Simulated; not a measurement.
**YbMg2Bi2 (P-3m1): cell relaxations under several functionals, by script**

Wanted for YbMg2Bi2 (P-3m1): cell relaxations under several functionals.

Program: the Python package of the program. The levels of theory stand in the script. These are calculated values, not measurements.

## 1. Starting point

The structure is trigonal, space group P-3m1 (No. 164). Conventional cell: a = 4.726 Å, b = 4.726 Å, c = 7.645 Å, α = 90.00°, β = 90.00°, γ = 120.00°. Yb (site symmetry -3m) has 6 Bi at 3.29 Å in its first shell of neighbours. Around Mg (site symmetry 3m) lie 4 Bi at 2.90 to 2.98 Å. Bi (site symmetry 3m) is surrounded by 4 Mg at 2.90 to 2.98 Å and 3 Yb at 3.29 Å.

No structure file is read: the coordinates are typed or built in the script.

## 2. The code

run_lattice.py reads:

```python
"""How the lattice of YbMg2Bi2 depends on the functional."""

import dft as az
import numpy as np

def edges_and_angles(cell):
    cell = np.asarray(cell)
    a, b, c = np.linalg.norm(cell, axis=1)
    cosines = cell[1] @ cell[2] / (b * c), cell[0] @ cell[2] / (a * c), cell[0] @ cell[1] / (a * b)
    return (a, b, c, *np.degrees(np.arccos(cosines)))

structure = (
    az.Lattice.of((4.7258, 0.0, 0.0), (-2.3629, 4.092663, 0.0), (0.0, 0.0, 7.6453))
    .atom("Yb", (0.0, 0.0, 0.0))
    .atom("Mg", (2 / 3, 1 / 3, 0.6308))
    .atom("Mg", (1 / 3, 2 / 3, 0.3692))
    .atom("Bi", (2 / 3, 1 / 3, 0.24119))
    .atom("Bi", (1 / 3, 2 / 3, 0.75881))
)

calc = (
    structure.calculation()
    .occupations("fermi_dirac")
    .kpoints(mesh=(7, 7, 4))
    .relax(cell=True, force_tolerance=0.05)
)

levels = [("pbesol", "none"), ("lda", "none"), ("r2scan", "none")]
print("level            a       b       c    alpha   beta  gamma  V/atom  steps")
for name, dispersion in levels:
    seen = []
    run = calc.functional(name, dispersion=dispersion).session().plan()
    outcome = run.execute(on_event=lambda e: seen.append(e) if e["event"] == "relax_step" else None)
    cell = outcome.lattice.cell_ang
    label = name if dispersion == "none" else f"{name}+{dispersion}"
    print("{:13s} {:7.4f} {:7.4f} {:7.4f} {:6.2f} {:6.2f} {:6.2f}".format(label, *edges_and_angles(cell)), f"{abs(np.linalg.det(cell)) / len(outcome.lattice.sites):7.3f} {len(seen):5d}")
```

## 3. The run

Run with:

```sh
python run_lattice.py
```

What it wrote:

```text
level            a       b       c    alpha   beta  gamma  V/atom  steps
DeckWarning: basis.ecutwfc = 420 eV, auto-derived from the records' recommended cutoffs: set by Yb (normal level)
pbesol         4.7398  4.7398  7.4559  90.00  90.00 120.00  29.012     5
lda            4.6788  4.6788  7.3583  90.00  90.00 120.00  27.901     5
DeckWarning: basis.ecutwfc = 500 eV, auto-derived from the records' recommended cutoffs: set by Yb (their level for a meta-GGA)
r2scan         4.7493  4.7493  7.6003  90.00  90.00 120.00  29.694     4
```

(Warnings from the package without file and line.)

Wall time 3.5 min (1 thread of Intel Xeon Platinum 8259CL at 2.50GHz (Skylake/Cascade Lake), shared host); peak memory 0.99 GiB.

## 4. The engine's runs

From the records of these 3 runs:

```
run  functional  energy (eV/atom)  final volume (Å³/atom)  pressure (GPa)  SCF cycles in all  CPU time (s)
  1      pbesol        -8397.4432                   29.01            0.00                 38            58
  2         lda        -8307.6743                   27.90           -0.03                 41            60
  3      r2scan        -8496.8093                   29.69           -0.02                 34            88
```

Energies are free energies F = E - TS of the smeared occupations. Totals under unlike functionals or potentials can't be compared directly.

## 5. How the relaxation of run 1 went

Relaxation path:

```
step  E - E(step 1) (eV/cell)  largest force component (eV/Å)  pressure (GPa)  volume (Å³)
   1                   0.0000                          0.2208           -0.49       147.87
   2                  -0.0216                          0.1338           -0.05       145.02
   3                  -0.0251                          0.0152           -0.05       145.21
   4                  -0.0252                          0.0003            0.00       145.06
   5                  -0.0248                          0.0003            0.00       145.06
```

Step 1 is the start. Step 5 repeats the geometry before it on a plane-wave basis chosen anew for that cell, so its energy need not be comparable with the rows above.

|  | before | after | change |
| --- | --- | --- | --- |
| a (Å) | 4.726 | 4.740 | +0.3 % |
| b (Å) | 4.726 | 4.740 | +0.3 % |
| c (Å) | 7.645 | 7.456 | -2.5 % |
| volume (Å³/atom) | 29.57 | 29.01 | -1.9 % |
| shortest distance (Å) | 2.899 | 2.912 | +0.5 % |
| space group (0.01 Å) | P-3m1 | P-3m1 | same |

The run keeps the 12 symmetry operations of the start, so it could not have lowered the symmetry.

## 6. Path of the relaxation of run 3

The steps of the relaxation:

| step | E - E(step 1) (eV/cell) | largest force component (eV/Å) | pressure (GPa) | volume (Å³) |
| --- | --- | --- | --- | --- |
| 1 | 0.0000 | 0.0677 | 0.23 | 147.87 |
| 2 | -0.0025 | 0.0541 | -0.09 | 148.61 |
| 3 | -0.0031 | 0.0036 | -0.02 | 148.47 |
| 4 | -0.0032 | 0.0035 | -0.02 | 148.47 |

Step 1 is the start. Step 4 repeats the geometry before it on a plane-wave basis chosen anew for that cell, so its energy need not be comparable with the rows above.

|  | before | after | change |
| --- | --- | --- | --- |
| a (Å) | 4.726 | 4.749 | +0.5 % |
| b (Å) | 4.726 | 4.749 | +0.5 % |
| c (Å) | 7.645 | 7.600 | -0.6 % |
| volume (Å³/atom) | 29.57 | 29.69 | +0.4 % |
| shortest distance (Å) | 2.899 | 2.914 | +0.5 % |
| space group (0.01 Å) | P-3m1 | P-3m1 | same |

The run keeps the 12 symmetry operations of the start, so it could not have lowered the symmetry.

## 7. Summary of results

| quantity | value |
| --- | --- |
| runs compared | 3 |
| relaxed volume | 27.90 (lda) to 29.69 Å³/atom (r2scan) |

In words: From smallest to largest: LDA (27.90 Å³ an atom, -5.7 % against the start), PBEsol (29.01 Å³ an atom, -1.9 % against the start) and r2SCAN (29.69 Å³ an atom, +0.4 % against the start). The spread is 6.4 % in volume. In run 1, over 3 moves the cell shrank by 1.9 % in volume, and the space group stayed P-3m1. In run 3, the volume grew by 0.4 % over 2 moves, and the space group stayed P-3m1. Spin-orbit coupling, which matters for elements this heavy, is left out.
